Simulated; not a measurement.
# C₃H₄BF: a spread of methods and bases, part 2 of 2

Gaussian basis; the settings change from run to run. The steps go on from the part before.

### Step 9. r2SCAN/6-31G*

This run has atoms shaken by 0.03 Å, D3(BJ) with three-body dispersion, relativity set to scalar, high accuracy.

Contents of in.yaml:

```yaml
crystal:
  periodic: [false, false, false]
  atoms:
    - {symbol: C, position_ang: [0.385600, 0.945075, 1.156886]}
    - {symbol: C, position_ang: [0.350480, -0.034115, 0.263556]}
    - {symbol: B, position_ang: [-0.507457, -1.257744, -0.126596]}
    - {symbol: C, position_ang: [0.107813, -0.210355, -1.143078]}
    - {symbol: F, position_ang: [-0.561638, 0.657411, -1.984051]}
    - {symbol: H, position_ang: [0.386176, 0.730627, 2.215240]}
    - {symbol: H, position_ang: [0.467217, 1.979830, 0.921232]}
    - {symbol: H, position_ang: [-1.308846, -2.076621, 0.234148]}
    - {symbol: H, position_ang: [0.935987, -0.668063, -1.630025]}
basis:
  gaussian: {orbitals: "6-31G*"}
hamiltonian: {xc: {name: r2SCAN}, dispersion: d3bjatm, pseudopotentials: {relativity: scalar}}
accuracy: high
output: {forces: true}
```

Started as:

```bash
$ dft run in.yaml --threads 2 --pin off --events-out ev --progress --plain --max-ram 4352MiB
```

Standard output:

```text
Functional definition: r2SCAN
  name "r2SCAN"
  cite "Furness, Kaplan, Ning, Perdew & Sun, J. Phys. Chem. Lett. 11, 8208 (2020) doi:10.1021/acs.jpclett.0c02405"
  cite "Furness, Kaplan, Ning, Perdew & Sun, J. Phys. Chem. Lett. 11, 9248 (2020) doi:10.1021/acs.jpclett.0c03077"
  parent r2scan
  parameter k0 = 0.174
  parameter k1 = 0.065
  parameter a1 = 4.9479
  exchange = r2scan_x(k0 = k0, k1 = k1, a1 = a1)
  correlation = r2scan_c
1897 factors; integrals over basis functions are off by at most 3.6e-9 eV
mean field evaluation 1: about -6560.8951 eV, gradient 4.4e1 eV
mean field evaluation 2: about -6552.0065 eV, gradient 6.9e1 eV
mean field evaluation 4: about -6565.5020 eV, gradient 8.9e0 eV
mean field evaluation 8: about -6565.7153 eV, gradient 3.3e-1 eV
mean field evaluation 16: about -6565.7155 eV, gradient 1.2e-5 eV
mean field -6565.71551699 eV, -241.2855948474 hartree, gradient 2.8e-8 eV, S^2 0.000000; 0 other end points of the search recorded, 0 dependent functions left out
the calculation of the forces begins
reference -6565.71551748 eV, -241.2855948656 hartree; 18, 18 occupied and 65, 65 virtual orbitals, 1897 factors
Total energy: -6565.75712524 eV, -241.2871239227 hartree
Relativity: scalar
Atom 0 at     0.385600     0.945075     1.156886 Å, force     0.126463    -0.304424     0.992052 eV/Å
Atom 1 at     0.350480    -0.034115     0.263556 Å, force    -0.417170    -0.786182     0.040825 eV/Å
Atom 2 at    -0.507457    -1.257744    -0.126596 Å, force     0.279315     1.038043     0.261432 eV/Å
Atom 3 at     0.107813    -0.210355    -1.143078 Å, force    -1.290963    -0.781380    -0.226521 eV/Å
Atom 4 at    -0.561638     0.657411    -1.984051 Å, force     0.072085     0.227677     0.057785 eV/Å
Atom 5 at     0.386176     0.730627     2.215240 Å, force    -0.041158    -0.174179     0.378783 eV/Å
Atom 6 at     0.467217     1.979830     0.921232 Å, force    -0.059525     0.942386    -0.510646 eV/Å
Atom 7 at    -1.308846    -2.076621     0.234148 Å, force     0.293450     0.195421    -0.169408 eV/Å
Atom 8 at     0.935987    -0.668063    -1.630025 Å, force     1.037504    -0.357363    -0.824302 eV/Å
Dipole moment:     0.154698    -0.076831     0.278790 e Å
```

Wall time 2.8 s (2 threads of AMD EPYC 9B45, shared host); peak memory 0.28 GiB.

Largest force 1.526 eV/Å, dipole 1.58 D.

### Step 10. r2SCAN0/def2-SVP

Set apart from the defaults: unrestricted orbitals, D3(BJ) with three-body dispersion.

Contents of in.yaml:

```yaml
crystal:
  periodic: [false, false, false]
  atoms:
    - {symbol: C, position_ang: [0.391320, 0.930484, 1.178333]}
    - {symbol: C, position_ang: [0.308855, -0.049568, 0.283757]}
    - {symbol: B, position_ang: [-0.531930, -1.233683, -0.085161]}
    - {symbol: C, position_ang: [0.068882, -0.281745, -1.150454]}
    - {symbol: F, position_ang: [-0.613866, 0.599108, -1.954823]}
    - {symbol: H, position_ang: [0.376976, 0.717903, 2.242996]}
    - {symbol: H, position_ang: [0.462699, 1.974880, 0.883620]}
    - {symbol: H, position_ang: [-1.331744, -2.039604, 0.246515]}
    - {symbol: H, position_ang: [0.957408, -0.664077, -1.661982]}
basis:
  gaussian: {orbitals: def2-SVP}
magnetization: {spin_polarized: true, initial_magnetization: 0}
hamiltonian: {xc: {name: r2SCAN0}, dispersion: d3bjatm}
```

Launched as before.

Standard output:

```text
Functional definition: r2SCAN0
  name "r2SCAN0"
  cite "Bursch, Neugebauer, Ehlert & Grimme, J. Chem. Phys. 156, 134105 (2022) doi:10.1063/5.0086040"
  cite "Furness, Kaplan, Ning, Perdew & Sun, J. Phys. Chem. Lett. 11, 8208 (2020) doi:10.1021/acs.jpclett.0c02405"
  cite "Furness, Kaplan, Ning, Perdew & Sun, J. Phys. Chem. Lett. 11, 9248 (2020) doi:10.1021/acs.jpclett.0c03077"
  parent r2scan
  parameter a = 0.25
  parameter k0 = 0.174
  parameter k1 = 0.065
  parameter a1 = 4.9479
  exchange = (1 - a)*r2scan_x(k0 = k0, k1 = k1, a1 = a1) + a*exact_x
  correlation = r2scan_c
1008 factors; their error is unknown
mean field evaluation 1: about -6553.3318 eV, gradient 2.6e1 eV
mean field evaluation 2: about -6553.2371 eV, gradient 2.6e1 eV
mean field evaluation 4: about -6556.8243 eV, gradient 9.3e-1 eV
mean field evaluation 8: about -6556.8187 eV, gradient 4.2e-2 eV
mean field evaluation 16: about -6556.8187 eV, gradient 5.9e-5 eV
mean field -6556.81873664 eV, -240.9586442003 hartree, gradient 4.5e-5 eV, S^2 0.000000; 1 other end points of the search recorded, 0 dependent functions left out
reference -6556.81874437 eV, -240.9586444843 hartree; 18, 18 occupied and 72, 72 virtual orbitals, 1008 factors
Total energy: -6556.86618167 eV, -240.9603877727 hartree
```

Wall time 1.8 s (2 threads of AMD EPYC 9B45, shared host); peak memory 0.27 GiB.

⟨S²⟩ 0.000.

### Step 11. All runs side by side

| level | charge | multiplicity | geometry | functions | energy (eV) | time |
| --- | --- | --- | --- | --- | --- | --- |
| revPBE0/6-31G | 0 | 1 | relaxed | 53 | -6561.925 | 0.4 s |
| LC-wPBE/6-31++G** | 0 | 1 | shaken | 119 | -6560.357 | 0.85 s |
| B3LYP/cc-pVTZ | 0 | 1 | scaled | 206 | -6566.695 | 1.9 s |
| r2SCAN0/aug-pcseg-2 | -1 | 2 | relaxed | 322 | -6565.143 | 21 s |
| CCSD/ANO-RCC-VTZP | 0 | 1 | relaxed | 206 | -6558.759 | 17 s |
| HF/def2-mTZVP | 0 | 3 | relaxed | 107 | -6528.669 | 2.1 s |
| BHLYP/def2-SVP | 0 | 1 | relaxed | 90 | -6557.777 | 1.2 s |
| r2SCAN/6-31G* | 0 | 1 | shaken | 83 | -6565.757 | 2.8 s |
| r2SCAN0/def2-SVP | 0 | 1 | relaxed | 90 | -6556.866 | 1.8 s |

### Step 12. What came out

The summary covers parts 1 to 2.

| quantity | value |
| --- | --- |
| runs | 9 |
| quickest | revPBE0/6-31G, 0.4 s |
| slowest | r2SCAN0/aug-pcseg-2, 21 s |
| spread of total energies, same state and geometry | 5.1 eV |

In words: r2SCAN0/aug-pcseg-2 took 53 times as long as revPBE0/6-31G. The jobs differ in tasks and options as well as level. Total energies at one charge and spin differ by 5 eV between levels, so only differences within one level mean anything. At the PBE0-D4/def2-TZVP geometry and in the same state, runs without warnings or point charges leave forces up to 0.54 eV/Å (BHLYP/def2-SVP), against 10.1 eV/Å where the atoms were moved.
